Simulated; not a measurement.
# CH7NO3Zr: a spread of methods and bases

Aim: run CH7NO3Zr under a spread of inputs, and see what each costs and gives.

Computed with an electronic-structure code, Gaussian basis. Level: the settings change from run to run.

## 1. The molecule

The geometry comes from an earlier relaxation with PBE0-D4 in a triple-zeta def2 set; it is a stationary point, not always the lowest conformer. Zr takes a core potential in def2 sets; no spin-orbit term is included.

SMILES `C[NH][Zr]([OH])([OH])[OH]`, 13 atoms, charge 0, spin multiplicity 1.

Atoms are counted from 1 here; the program's logs count them from 0.

Bond lengths: C1–N2 1.447 Å, C1–H7 1.094 Å, C1–H8 1.098 Å, C1–H9 1.097 Å, N2–Zr3 2.034 Å, N2–H10 1.012 Å, Zr3–O4 1.946 Å, Zr3–O5 1.937 Å, Zr3–O6 1.939 Å, O4–H11 0.953 Å, O5–H12 0.952 Å, O6–H13 0.952 Å. Angles: N2–C1–H7 110.0°, N2–C1–H8 112.6°, N2–C1–H9 112.4°, H7–C1–H8 107.1°, H7–C1–H9 106.8°, H8–C1–H9 107.7°, C1–N2–Zr3 128.4°, C1–N2–H10 111.5°, Zr3–N2–H10 120.1°, N2–Zr3–O4 110.6°, N2–Zr3–O5 106.2°, N2–Zr3–O6 106.6°, O4–Zr3–O5 109.1°, O4–Zr3–O6 108.3°, O5–Zr3–O6 115.9°, Zr3–O4–H11 149.4°, Zr3–O5–H12 156.3°, Zr3–O6–H13 157.6°.

Coordinates:

```
C     1.2611   -1.3264    1.0735
N     0.9461   -0.6127   -0.1452
Zr   -0.5795    0.6889   -0.4881
O    -2.2007   -0.2705   -0.9767
O    -0.0232    1.7951   -1.9777
O    -0.9019    1.6184    1.1826
H     0.5576   -1.0459    1.8627
H     1.1945   -2.4155    0.9540
H     2.2656   -1.0918    1.4472
H     1.6168   -0.8135   -0.8764
H    -2.6451   -1.0956   -1.1483
H    -0.1378    2.3898   -2.7125
H    -1.3535    2.1797    1.8049
```

## 2. wB97X-V/def2-TZVPD

Set apart from the defaults: atoms shaken by 0.08 Å, a grid of angular degree 23.

The input, in.yaml:

```yaml
crystal:
  periodic: [false, false, false]
  atoms:
    - {symbol: C, position_ang: [1.294642, -1.328763, 1.065654]}
    - {symbol: N, position_ang: [0.927973, -0.608139, -0.053720]}
    - {symbol: Zr, position_ang: [-0.712152, 0.748031, -0.378735]}
    - {symbol: O, position_ang: [-2.230301, -0.387705, -1.116792]}
    - {symbol: O, position_ang: [-0.103634, 1.880945, -1.935934]}
    - {symbol: O, position_ang: [-0.917698, 1.637324, 1.241395]}
    - {symbol: H, position_ang: [0.618107, -1.038840, 1.891051]}
    - {symbol: H, position_ang: [1.216647, -2.473214, 0.976276]}
    - {symbol: H, position_ang: [2.237335, -1.216833, 1.440921]}
    - {symbol: H, position_ang: [1.447594, -0.850676, -0.968617]}
    - {symbol: H, position_ang: [-2.671044, -1.224119, -1.224260]}
    - {symbol: H, position_ang: [-0.116940, 2.422183, -2.755676]}
    - {symbol: H, position_ang: [-1.309128, 2.176084, 1.874471]}
basis:
  gaussian: {orbitals: def2-TZVPD, final_grid: {core_spheres: 8, valence_spheres: 7, degree: 23}}
hamiltonian: {xc: {name: wB97X-V}}
output: {forces: true}
```

Launch:

```
$ dft run in.yaml --threads 4 --pin off --events-out ev --progress --plain --max-ram 11315MiB
```

The program printed:

```text
Functional definition: wB97X-V
  name "wB97X-V"
  cite "Mardirossian & Head-Gordon, Phys. Chem. Chem. Phys. 16, 9904 (2014) doi:10.1039/C3CP54374A"
  cite "Becke, J. Chem. Phys. 107, 8554 (1997) doi:10.1063/1.475007"
  cite "Vydrov & Van Voorhis, J. Chem. Phys. 133, 244103 (2010) doi:10.1063/1.3521275"
  parameter omega = 0.3/bohr
  parameter cx = 0.167
  parameter cx1 = 0.603
  parameter cx2 = 1.194
  parameter css0 = 0.556
  parameter css1 = -0.257
  parameter cos0 = 1.219
  parameter cos1 = -1.850
  parameter b = 6.0
  parameter c = 0.01
  exchange = spin_sum(e_x_unif_sr(omega)*poly(b97_u_x, 1 - cx, cx1, cx2)) + cx*exact_x_sr(omega) + exact_x_lr(omega)
  correlation = spin_sum(e_c_pw_same_spin*poly(b97_u_same, css0, css1))
      + integral(e_c_pw_opposite_spin*poly(b97_u_opposite, cos0, cos1)) + vv10(b, c)
1614 factors; their error is unknown
590 factors; integrals over basis functions are off by at most 6.1e-6 eV
mean field evaluation 1: about -10050.0160 eV, gradient 1.0e2 eV
mean field evaluation 2: about -10035.6810 eV, gradient 1.4e2 eV
mean field evaluation 4: about -10068.1434 eV, gradient 3.0e0 eV
mean field evaluation 8: about -10068.1848 eV, gradient 4.4e-1 eV
mean field evaluation 16: about -10068.1850 eV, gradient 5.6e-4 eV
mean field -10068.18501653 eV, -369.9989748966 hartree, gradient 2.7e-5 eV, S^2 0.000000; 0 other end points of the search recorded, 0 dependent functions left out
the calculation of the forces begins
reference -10068.18501326 eV, -369.9989747765 hartree; 28, 28 occupied and 269, 269 virtual orbitals, 1614 factors
Total energy: -10068.18501326 eV, -369.9989747765 hartree
Atom 0 at     1.294642    -1.328763     1.065654 Å, force    -2.524006    -3.006791     1.395607 eV/Å
Atom 1 at     0.927973    -0.608139    -0.053720 Å, force    -0.938895     2.089822    -4.386344 eV/Å
Atom 2 at    -0.712152     0.748031    -0.378735 Å, force     1.585096    -2.609371    -4.133878 eV/Å
Atom 3 at    -2.230301    -0.387705    -1.116792 Å, force     1.049061     1.309390     0.876560 eV/Å
Atom 4 at    -0.103634     1.880945    -1.935934 Å, force    -0.499663    -0.043619     0.257636 eV/Å
Atom 5 at    -0.917698     1.637324     1.241395 Å, force     0.269574    -0.299290     0.205096 eV/Å
Atom 6 at     0.618107    -1.038840     1.891051 Å, force     0.160286    -0.278108    -0.032521 eV/Å
Atom 7 at     1.216647    -2.473214     0.976276 Å, force    -0.295588     1.176395    -0.098767 eV/Å
Atom 8 at     2.237335    -1.216833     1.440921 Å, force     3.090882     0.876596     0.810083 eV/Å
Atom 9 at     1.447594    -0.850676    -0.968617 Å, force    -0.949523     0.408358     2.126554 eV/Å
Atom 10 at    -2.671044    -1.224119    -1.224260 Å, force    -0.023515    -0.154123     0.034404 eV/Å
Atom 11 at    -0.116940     2.422183    -2.755676 Å, force    -0.049383    -0.812986     1.251273 eV/Å
Atom 12 at    -1.309128     2.176084     1.874471 Å, force    -0.874326     1.343727     1.694297 eV/Å
Dipole moment:    -0.212026     0.152301     0.168648 e Å
```

Wall time 12 s (4 threads of Arm Neoverse V2, shared host); peak memory 1.3 GiB.

Largest force 5.139 eV/Å, dipole 1.49 D.

## 3. PBE/def2-TZVPP

Options: the search for lower states set to light.

The input, in.yaml:

```yaml
crystal:
  periodic: [false, false, false]
  atoms:
    - {symbol: C, position_ang: [1.261080, -1.326382, 1.073480]}
    - {symbol: N, position_ang: [0.946125, -0.612712, -0.145219]}
    - {symbol: Zr, position_ang: [-0.579468, 0.688872, -0.488071]}
    - {symbol: O, position_ang: [-2.200653, -0.270458, -0.976725]}
    - {symbol: O, position_ang: [-0.023250, 1.795052, -1.977718]}
    - {symbol: O, position_ang: [-0.901876, 1.618444, 1.182597]}
    - {symbol: H, position_ang: [0.557637, -1.045911, 1.862709]}
    - {symbol: H, position_ang: [1.194450, -2.415506, 0.954023]}
    - {symbol: H, position_ang: [2.265648, -1.091778, 1.447197]}
    - {symbol: H, position_ang: [1.616787, -0.813473, -0.876421]}
    - {symbol: H, position_ang: [-2.645114, -1.095629, -1.148266]}
    - {symbol: H, position_ang: [-0.137822, 2.389817, -2.712490]}
    - {symbol: H, position_ang: [-1.353534, 2.179661, 1.804905]}
basis:
  gaussian: {orbitals: def2-TZVPP}
hamiltonian: {xc: {name: PBE}}
scf: {lower_state_search: light}
```

Same command.

The program printed:

```text
Functional definition: PBE
  name "PBE"
  cite "Perdew, Burke & Ernzerhof, Phys. Rev. Lett. 77, 3865 (1996) doi:10.1103/PhysRevLett.77.3865"
  parent pbe
  parameter kappa = 0.804
  parameter beta = 0.06672455060314922
  exchange = pbe_x(kappa = kappa, mu = beta*pi^2/3)
  correlation = pbe_c(beta = beta)
1513 factors; their error is unknown
mean field evaluation 1: about -10030.5647 eV, gradient 1.4e2 eV
mean field evaluation 2: about -9793.8662 eV, gradient 3.3e2 eV
mean field evaluation 4: about -10061.3186 eV, gradient 3.1e1 eV
mean field evaluation 8: about -10063.6220 eV, gradient 3.7e-1 eV
mean field evaluation 16: about -10063.6100 eV, gradient 6.1e-3 eV
mean field -10063.61003044 eV, -369.8308472588 hartree, gradient 7.5e-5 eV, S^2 0.000000; 0 other end points of the search recorded, 0 dependent functions left out
reference -10063.61012292 eV, -369.8308506575 hartree; 28, 28 occupied and 281, 281 virtual orbitals, 1513 factors
Total energy: -10063.61012292 eV, -369.8308506575 hartree
```

Run time: 3.7 s. Hardware: 4 threads of Arm Neoverse V2, shared host.

## 4. HSE06/def2-TZVP

Options: density fitting with def2-universal-jkfit.

in.yaml, as its differences from that of step 3:

```diff
@@ -17,4 +17,3 @@
 basis:
-  gaussian: {orbitals: def2-TZVPP}
-hamiltonian: {xc: {name: PBE}}
-scf: {lower_state_search: light}
+  gaussian: {orbitals: def2-TZVP, fitting: {mean_field: def2-universal-jkfit}}
+hamiltonian: {xc: {name: HSE06}}
```

Same command.

The program printed:

```text
Functional definition: HSE06
  name "HSE06"
  cite "Heyd, Scuseria & Ernzerhof, J. Chem. Phys. 118, 8207 (2003) doi:10.1063/1.1564060"
  cite "Krukau, Vydrov, Izmaylov & Scuseria, J. Chem. Phys. 125, 224106 (2006) doi:10.1063/1.2404663"
  cite "Heyd & Scuseria, J. Chem. Phys. 120, 7274 (2004) doi:10.1063/1.1668634"
  cite "Ernzerhof & Perdew, J. Chem. Phys. 109, 3313 (1998) doi:10.1063/1.476928"
  cite "Perdew, Burke & Ernzerhof, Phys. Rev. Lett. 77, 3865 (1996) doi:10.1103/PhysRevLett.77.3865"
  parent pbe
  parameter a = 0.25
  parameter omega = 0.11/bohr
  # The whole range is PBE's own exchange, as in plane waves. The composition of these papers is wPBEh.
  exchange = pbe_x - a*pbe_x_sr(omega) + a*exact_x_sr(omega)
  correlation = pbe_c
764 factors; integrals over basis functions are off by at most 9.2e-1 eV
764 factors; integrals over basis functions are off by at most 1.9e-7 eV
mean field evaluation 1: about -10037.9424 eV, gradient 1.2e2 eV
mean field evaluation 2: about -9948.1477 eV, gradient 2.4e2 eV
mean field evaluation 4: about -10061.9533 eV, gradient 1.1e1 eV
mean field evaluation 8: about -10062.2267 eV, gradient 1.9e-1 eV
mean field evaluation 16: about -10062.2267 eV, gradient 6.2e-5 eV
mean field -10062.22674803 eV, -369.7800125680 hartree, gradient 6.2e-5 eV, S^2 0.000000; 0 other end points of the search recorded, 0 dependent functions left out
reference -10062.22683972 eV, -369.7800159373 hartree; 28, 28 occupied and 209, 209 virtual orbitals, 764 factors
Total energy: -10062.22683972 eV, -369.7800159373 hartree
```

It took 3.8 s on 4 threads of Arm Neoverse V2, shared host; peak memory 0.71 GiB.

## 5. CAM-B3LYP/def2-SVP

Options: atoms shaken by 0.03 Å, a grid of angular degree 11, finite nuclei, relativity set to scalar.

The input, in.yaml:

```yaml
crystal:
  periodic: [false, false, false]
  atoms:
    - {symbol: C, position_ang: [1.255825, -1.325690, 1.115614]}
    - {symbol: N, position_ang: [0.965696, -0.626021, -0.110670]}
    - {symbol: Zr, position_ang: [-0.591300, 0.656126, -0.468864]}
    - {symbol: O, position_ang: [-2.210801, -0.242733, -0.986163]}
    - {symbol: O, position_ang: [0.037231, 1.825264, -2.039132]}
    - {symbol: O, position_ang: [-0.945665, 1.704974, 1.180555]}
    - {symbol: H, position_ang: [0.565887, -1.052694, 1.884077]}
    - {symbol: H, position_ang: [1.165439, -2.439843, 0.979368]}
    - {symbol: H, position_ang: [2.285682, -1.090888, 1.433105]}
    - {symbol: H, position_ang: [1.611343, -0.802466, -0.874085]}
    - {symbol: H, position_ang: [-2.644245, -1.119732, -1.181703]}
    - {symbol: H, position_ang: [-0.122011, 2.393349, -2.733661]}
    - {symbol: H, position_ang: [-1.324181, 2.187513, 1.825105]}
basis:
  gaussian: {orbitals: def2-SVP, final_grid: {core_spheres: 5, valence_spheres: 4, degree: 11}, nuclear_model: gaussian}
hamiltonian: {xc: {name: CAM-B3LYP}, pseudopotentials: {relativity: scalar}}
```

Launched as before.

The program printed:

```text
Functional definition: CAM-B3LYP
  name "CAM-B3LYP"
  cite "Yanai, Tew & Handy, Chem. Phys. Lett. 393, 51 (2004) doi:10.1016/j.cplett.2004.06.011"
  cite "Iikura, Tsuneda, Yanai & Hirao, J. Chem. Phys. 115, 3540 (2001) doi:10.1063/1.1383587"
  cite "Becke, Phys. Rev. A 38, 3098 (1988) doi:10.1103/PhysRevA.38.3098"
  cite "Lee, Yang & Parr, Phys. Rev. B 37, 785 (1988) doi:10.1103/PhysRevB.37.785"
  cite "Vosko, Wilk & Nusair, Can. J. Phys. 58, 1200 (1980) doi:10.1139/p80-159"
  parameter alpha = 0.19
  parameter beta = 0.46
  parameter omega = 0.33/bohr
  parameter ac = 0.81
  # Exact exchange under (alpha + beta erf(omega r))/r, Becke's under what is left of 1/r.
  exchange = (1 - alpha - beta)*b88_x + beta*b88_x_sr(omega) + alpha*exact_x + beta*exact_x_lr(omega)
  correlation = (1 - ac)*vwn5_c + ac*lyp_c
1487 factors; their error is unknown
379 factors; integrals over basis functions are off by at most 9.6e-6 eV
mean field evaluation 1: about -10043.4312 eV, gradient 1.0e2 eV
mean field evaluation 2: about -10011.3298 eV, gradient 1.7e2 eV
mean field evaluation 4: about -10062.1876 eV, gradient 4.3e0 eV
mean field evaluation 8: about -10062.2857 eV, gradient 5.8e-1 eV
mean field evaluation 16: about -10062.3003 eV, gradient 1.4e-3 eV
mean field -10062.30025522 eV, -369.7827139072 hartree, gradient 7.1e-5 eV, S^2 0.000000; 0 other end points of the search recorded, 0 dependent functions left out
reference -10062.30042236 eV, -369.7827200497 hartree; 28, 28 occupied and 108, 108 virtual orbitals, 1487 factors
Total energy: -10062.30042236 eV, -369.7827200497 hartree
Relativity: scalar
```

It took 1.4 s on 4 threads of Arm Neoverse V2, shared host.

## 6. wB97X/def2-TZVPP

Set apart from the defaults: atoms shaken by 0.03 Å.

The input, in.yaml:

```yaml
crystal:
  periodic: [false, false, false]
  atoms:
    - {symbol: C, position_ang: [1.294648, -1.304790, 1.097335]}
    - {symbol: N, position_ang: [0.955414, -0.625437, -0.170228]}
    - {symbol: Zr, position_ang: [-0.578579, 0.737959, -0.580091]}
    - {symbol: O, position_ang: [-2.188462, -0.271211, -0.978255]}
    - {symbol: O, position_ang: [-0.069777, 1.783333, -1.980722]}
    - {symbol: O, position_ang: [-0.880593, 1.618180, 1.227241]}
    - {symbol: H, position_ang: [0.580944, -1.061877, 1.844448]}
    - {symbol: H, position_ang: [1.200689, -2.340756, 0.965566]}
    - {symbol: H, position_ang: [2.221823, -1.114348, 1.451041]}
    - {symbol: H, position_ang: [1.560828, -0.806590, -0.905191]}
    - {symbol: H, position_ang: [-2.676346, -1.044232, -1.110386]}
    - {symbol: H, position_ang: [-0.102311, 2.398864, -2.728320]}
    - {symbol: H, position_ang: [-1.349797, 2.136515, 1.804048]}
basis:
  gaussian: {orbitals: def2-TZVPP}
hamiltonian: {xc: {name: wB97X}}
output: {forces: true}
```

The command is unchanged.

The program printed:

```text
Functional definition: wB97X
  name "wB97X"
  cite "Chai & Head-Gordon, J. Chem. Phys. 128, 084106 (2008) doi:10.1063/1.2834918"
  cite "Becke, J. Chem. Phys. 107, 8554 (1997) doi:10.1063/1.475007"
  parameter omega = 0.3/bohr
  parameter cx = 0.157706
  parameter cx1 = 0.726479
  parameter cx2 = 1.04760
  parameter cx3 = -5.70635
  parameter cx4 = 13.2794
  parameter css1 = -4.33879
  parameter css2 = 18.2308
  parameter css3 = -31.7430
  parameter css4 = 17.2901
  parameter cos1 = 2.37031
  parameter cos2 = -11.3995
  parameter cos3 = 6.58405
  parameter cos4 = -3.78132
  # The coefficients of nought are those of the uniform gas.
  exchange = spin_sum(e_x_unif_sr(omega)*poly(b97_u_x, 1 - cx, cx1, cx2, cx3, cx4)) + cx*exact_x_sr(omega)
      + exact_x_lr(omega)
  correlation = spin_sum(e_c_pw_same_spin*poly(b97_u_same, 1, css1, css2, css3, css4))
      + integral(e_c_pw_opposite_spin*poly(b97_u_opposite, 1, cos1, cos2, cos3, cos4))
1544 factors; their error is unknown
385 factors; integrals over basis functions are off by at most 1.0e-5 eV
mean field evaluation 1: about -10051.3296 eV, gradient 1.1e2 eV
mean field evaluation 2: about -10039.7885 eV, gradient 1.4e2 eV
mean field evaluation 4: about -10070.0075 eV, gradient 3.0e0 eV
mean field evaluation 8: about -10070.0528 eV, gradient 4.3e-1 eV
mean field evaluation 16: about -10070.0530 eV, gradient 2.1e-4 eV
mean field -10070.05303148 eV, -370.0676231799 hartree, gradient 8.4e-5 eV, S^2 0.000000; 0 other end points of the search recorded, 0 dependent functions left out
the calculation of the forces begins
reference -10070.05296353 eV, -370.0676206827 hartree; 28, 28 occupied and 281, 281 virtual orbitals, 1544 factors
Total energy: -10070.05296353 eV, -370.0676206827 hartree
Atom 0 at     1.294648    -1.304790     1.097335 Å, force    -2.698913     0.314348    -2.425661 eV/Å
Atom 1 at     0.955414    -0.625437    -0.170228 Å, force    -1.834098     1.336863     1.653022 eV/Å
Atom 2 at    -0.578579     0.737959    -0.580091 Å, force    -0.501236    -2.453729     5.104906 eV/Å
Atom 3 at    -2.188462    -0.271211    -0.978255 Å, force     0.691512     1.384649    -0.022556 eV/Å
Atom 4 at    -0.069777     1.783333    -1.980722 Å, force     0.840289     2.768795    -3.649649 eV/Å
Atom 5 at    -0.880593     1.618180     1.227241 Å, force     1.694679    -2.083947    -3.205667 eV/Å
Atom 6 at     0.580944    -1.061877     1.844448 Å, force    -0.684760     0.549182     0.727022 eV/Å
Atom 7 at     1.200689    -2.340756     0.965566 Å, force    -0.011483    -1.785870    -0.170051 eV/Å
Atom 8 at     2.221823    -1.114348     1.451041 Å, force     3.158088     0.931266     1.038139 eV/Å
Atom 9 at     1.560828    -0.806590    -0.905191 Å, force     1.565973    -0.656944    -1.314794 eV/Å
Atom 10 at    -2.676346    -1.044232    -1.110386 Å, force    -0.864613    -1.341620    -0.233462 eV/Å
Atom 11 at    -0.102311     2.398864    -2.728320 Å, force     0.127169    -0.609980     0.699613 eV/Å
Atom 12 at    -1.349797     2.136515     1.804048 Å, force    -1.482606     1.646987     1.799139 eV/Å
Dipole moment:    -0.051871     0.107026    -0.372201 e Å
```

It took 16 s on 4 threads of Arm Neoverse V2, shared host; peak memory 1.2 GiB.

Largest force 5.686 eV/Å, dipole 1.88 D.

## 7. wPBEh/def2-TZVP

This run has atoms shaken by 0.15 Å.

The input, in.yaml:

```yaml
crystal:
  periodic: [false, false, false]
  atoms:
    - {symbol: C, position_ang: [1.284001, -1.237147, 0.922087]}
    - {symbol: N, position_ang: [0.889358, -0.621773, -0.237158]}
    - {symbol: Zr, position_ang: [-0.392473, 0.738135, -0.669555]}
    - {symbol: O, position_ang: [-1.998301, -0.473669, -0.874864]}
    - {symbol: O, position_ang: [-0.040653, 1.824182, -1.972098]}
    - {symbol: O, position_ang: [-0.942657, 1.675644, 1.238839]}
    - {symbol: H, position_ang: [0.269294, -1.091044, 1.950245]}
    - {symbol: H, position_ang: [1.171346, -2.330122, 0.914959]}
    - {symbol: H, position_ang: [2.501272, -1.064023, 1.242035]}
    - {symbol: H, position_ang: [1.555577, -0.701732, -0.921566]}
    - {symbol: H, position_ang: [-2.451619, -1.238601, -1.054561]}
    - {symbol: H, position_ang: [-0.117713, 2.332814, -2.773968]}
    - {symbol: H, position_ang: [-1.221563, 2.009492, 1.847195]}
basis:
  gaussian: {orbitals: def2-TZVP}
hamiltonian: {xc: {name: wPBEh}}
output: {forces: true}
```

Launched as before.

The program printed:

```text
Functional definition: wPBEh
  name "wPBEh"
  cite "Heyd, Scuseria & Ernzerhof, J. Chem. Phys. 118, 8207 (2003) doi:10.1063/1.1564060"
  cite "Krukau, Vydrov, Izmaylov & Scuseria, J. Chem. Phys. 125, 224106 (2006) doi:10.1063/1.2404663"
  cite "Heyd & Scuseria, J. Chem. Phys. 120, 7274 (2004) doi:10.1063/1.1668634"
  cite "Ernzerhof & Perdew, J. Chem. Phys. 109, 3313 (1998) doi:10.1063/1.476928"
  cite "Perdew, Burke & Ernzerhof, Phys. Rev. Lett. 77, 3865 (1996) doi:10.1103/PhysRevLett.77.3865"
  parent pbe
  parameter a = 0.25
  parameter omega = 0.11/bohr
  exchange = wpbe_x - a*pbe_x_sr(omega) + a*exact_x_sr(omega)
  correlation = pbe_c
1495 factors; their error is unknown
121 factors; integrals over basis functions are off by at most 7.3e-7 eV
mean field evaluation 1: about -10030.1240 eV, gradient 1.3e2 eV
mean field evaluation 2: about -9846.9177 eV, gradient 2.9e2 eV
mean field evaluation 4: about -10056.1734 eV, gradient 3.2e1 eV
mean field evaluation 8: about -10057.7687 eV, gradient 3.1e-1 eV
mean field evaluation 16: about -10057.7988 eV, gradient 6.1e-3 eV
mean field -10057.79884368 eV, -369.6172900844 hartree, gradient 1.1e-5 eV, S^2 0.000000; 0 other end points of the search recorded, 0 dependent functions left out
the calculation of the forces begins
reference -10057.79893466 eV, -369.6172934278 hartree; 28, 28 occupied and 209, 209 virtual orbitals, 1495 factors
Total energy: -10057.79893466 eV, -369.6172934278 hartree
Atom 0 at     1.284001    -1.237147     0.922087 Å, force     0.071402    -1.558019     5.146326 eV/Å
Atom 1 at     0.889358    -0.621773    -0.237158 Å, force     0.532388    -0.000895     0.675468 eV/Å
Atom 2 at    -0.392473     0.738135    -0.669555 Å, force    -7.258006    -3.044224     9.967675 eV/Å
Atom 3 at    -1.998301    -0.473669    -0.874864 Å, force     2.346847     3.624216     0.135687 eV/Å
Atom 4 at    -0.040653     1.824182    -1.972098 Å, force     1.871164     4.645118    -6.450580 eV/Å
Atom 5 at    -0.942657     1.675644     1.238839 Å, force    10.178169   -12.010674   -22.527618 eV/Å
Atom 6 at     0.269294    -1.091044     1.950245 Å, force     3.522580     0.331776    -2.876249 eV/Å
Atom 7 at     1.171346    -2.330122     0.914959 Å, force     0.280906    -0.056770    -0.388398 eV/Å
Atom 8 at     2.501272    -1.064023     1.242035 Å, force    -3.545121     0.007731    -0.347600 eV/Å
Atom 9 at     1.555577    -0.701732    -0.921566 Å, force     2.278232    -0.553464    -2.158170 eV/Å
Atom 10 at    -2.451619    -1.238601    -1.054561 Å, force    -1.344300    -2.464237    -0.582055 eV/Å
Atom 11 at    -0.117713     2.332814    -2.773968 Å, force     0.125530     0.213014    -0.150192 eV/Å
Atom 12 at    -1.221563     2.009492     1.847195 Å, force    -9.059792    10.866429    19.555706 eV/Å
Dipole moment:     0.434969    -0.001499    -0.808350 e Å
```

It took 6.5 s on 4 threads of Arm Neoverse V2, shared host; peak memory 0.72 GiB.

Largest force 27.484 eV/Å, dipole 4.41 D.

(Continued in part 2 of 2.)
